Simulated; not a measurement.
# Zn2SiN: a trial structure relaxed

The task: take a trial cell of Zn2SiN to zero force and stress.

Program: an electronic-structure code. Level of theory: DFT PBE, scalar-relativistic, plane waves, PAW. These are calculated values, not measurements.

### Step 1. The structure to begin with

The structure is tetragonal, space group P-4m2 (No. 115). The conventional cell has a = 3.558 Å, b = 3.558 Å, c = 5.003 Å, α = 90.00°, β = 90.00°, γ = 90.00°. Zn (site symmetry 2mm) is surrounded by 2 Si at 2.13 Å and 2 N at 2.23 Å. Si (site symmetry -4m2) is surrounded by 4 Zn at 2.13 Å. N (site symmetry -4m2) is surrounded by 4 Zn at 2.23 Å.

As a file:

```cif
data_structure
_symmetry_space_group_name_H-M 'P 1'
_symmetry_Int_Tables_number 1
_cell_length_a 3.5583
_cell_length_b 3.5583
_cell_length_c 5.0027
_cell_angle_alpha 90.000
_cell_angle_beta 90.000
_cell_angle_gamma 90.000
_cell_volume 63.34
loop_
_atom_site_label
_atom_site_type_symbol
_atom_site_fract_x
_atom_site_fract_y
_atom_site_fract_z
_atom_site_occupancy
Zn1 Zn 0.50000 0.00000 0.76768 1
Zn2 Zn 0.00000 0.50000 0.23232 1
Si1 Si 0.50000 0.50000 0.00000 1
N1 N 0.00000 0.00000 0.50000 1
```

The cell is invented: species swapped into a database cell of Cd2TeSe (P-4m2, No. 115), with Zn on the Cd sites, N on the Te sites and Si on the Se sites. The dimensions are guesses.

### Step 2. A first look at the guess

input.yaml reads:

```yaml
crystal:
  lattice:
    - [3.5583102, 0.0, 0.0]
    - [0.0, 3.5583102, 0.0]
    - [0.0, 0.0, 5.00269974]
  atoms:
    - { symbol: Zn, position: [0.5, 0.0, 0.76768488] }
    - { symbol: Zn, position: [0.0, 0.5, 0.23231512] }
    - { symbol: Si, position: [0.5, 0.5, 0.0] }
    - { symbol: "N", position: [0.0, 0.0, 0.5] }
basis:
  ecutwfc: 420
kpoints:
  mp_grid: { grid: [6, 6, 4] }
hamiltonian:
  xc: pbe
scf:
  occupations: { method: gaussian, width: 0.1 }
  lower_state_search: "off"
output:
  forces: true
  stress: true
  eigenvalues: true
```

Command:

```bash
$ dft run input.yaml --threads 1 --pin off --max-ram 2560MiB --backend cpu --events-out ev --progress --plain --runs-dir out
```

Standard output (excerpt; [...] marks lines left out):

```text
[...]
SCF converged after 6 iterations
Free energy (F): -7653.112372 eV
[...]
E sigma→0 (E₀):  -7653.108372 eV
Entropy (-TS):   -0.008001 eV (-2.000 meV/atom)
Fermi energy:    6.693010 eV
[...]
--- Forces (eV/Å), atoms counted from 1 ---
  atom   1  Zn     0.00000000     0.00000000    -5.38139885
  atom   2  Zn     0.00000000     0.00000000     5.38139885
  atom   3  Si    -0.00000000     0.00000000     0.00000000
  atom   4  N      0.00000000     0.00000000     0.00000000
[...]
--- Stress (GPa, compression-positive) ---
       11.503243       0.000000      -0.000000
        0.000000      11.503243       0.000000
        0.000000       0.000000       8.137366
  P = ⅓ Tr σ = 10.3813 GPa (103.813 kbar)
--- Band table (eV; the first three rows and the last of 30) ---
  k-point 0: bands = ["-6.2034", "-3.1609", "-0.9310", "-0.7409", "-0.7409", "-0.3212", "-0.2238", "-0.2073", "-0.1093", "-0.1093", "-0.0848", "0.3504", "2.7216", "5.6245", "5.6245", "8.2646", "8.7863", "8.7863", "9.4011", "11.1533", "12.8710"]
[...]
```

It took 8.8 s on 1 thread of Intel Xeon at 2.50GHz (Skylake/Cascade Lake), shared host; peak memory 0.37 GiB.

From the probe: pressure 10.4 GPa, largest force 5.38 eV/Å, gap on this mesh none (metal). A guess like this is first relaxed loosely on the coarse mesh.

### Step 3. Spin check on a coarse mesh

Changes to input.yaml since step 2:

```diff
@@ -9,3 +9,3 @@
     - { symbol: Si, position: [0.5, 0.5, 0.0] }
-    - { symbol: "N", position: [0.0, 0.0, 0.5] }
+    - { symbol: "N", position: [0.0, 0.0, 0.5], spin: 1.0 }
 basis:
@@ -23 +23,4 @@
   eigenvalues: true
+  populations: true
+magnetization:
+  spin_polarized: true
```

Command:

```bash
$ dft run input.yaml --threads 1 --pin off --max-ram 2560MiB --backend cpu --events-out ev --progress --plain --runs-dir out
```

Standard output (excerpt; [...] marks lines left out):

```text
[...]
SCF converged after 22 iterations
Magnetization: -0.0000 μB (16.5000 up, 16.5000 down)
Absolute magnetization: 0.0000 μB (∫|ρ↑−ρ↓|, with the PAW one-centre terms)
Spin contamination: 0.0000 ħ² per cell (⟨S²⟩ above its minimum at these occupations)
[...]
  k-point 0 ↑: bands = ["-6.2034", "-3.1609", "-0.9310", "-0.7409", "-0.7409", "-0.3213", "-0.2238", "-0.2073", "-0.1093", "-0.1093", "-0.0848", "0.3504", "2.7216", "5.6245", "5.6245", "8.2646", "8.7863", "8.7863", "9.4012", "11.1534", "12.8711"]
[...]
--- Löwdin populations: 4 sites ---
  site symbol       q [e]    m [muB]
     0     Zn     10.6466     0.0000
     1     Zn     10.6466     0.0000
     2     Si      5.0777    -0.0000
     3      N      6.2066    -0.0000
  spilling = 0.012802 (of n_electrons = 33.000000)
```

Run time: 62 s. Hardware: 1 thread of Intel Xeon at 2.50GHz (Skylake/Cascade Lake), shared host; peak memory 0.41 GiB.

Site by site:

```tsv
atom	Löwdin electrons
Zn1	10.65
Zn2	10.65
Si3	5.08
N4	6.21
```

The Löwdin counts miss 0.42 of the 33 electrons, which the atomic orbitals do not span, so they are no charges.

The same cell is solved with trial moments on N. The largest site moment that stays is 0.00 μB and the cell's total 0.00 μB. The workflow keeps spin only above 0.25 μB on a site, so the next run goes without spin.

(Continued in part 2 of 3.)
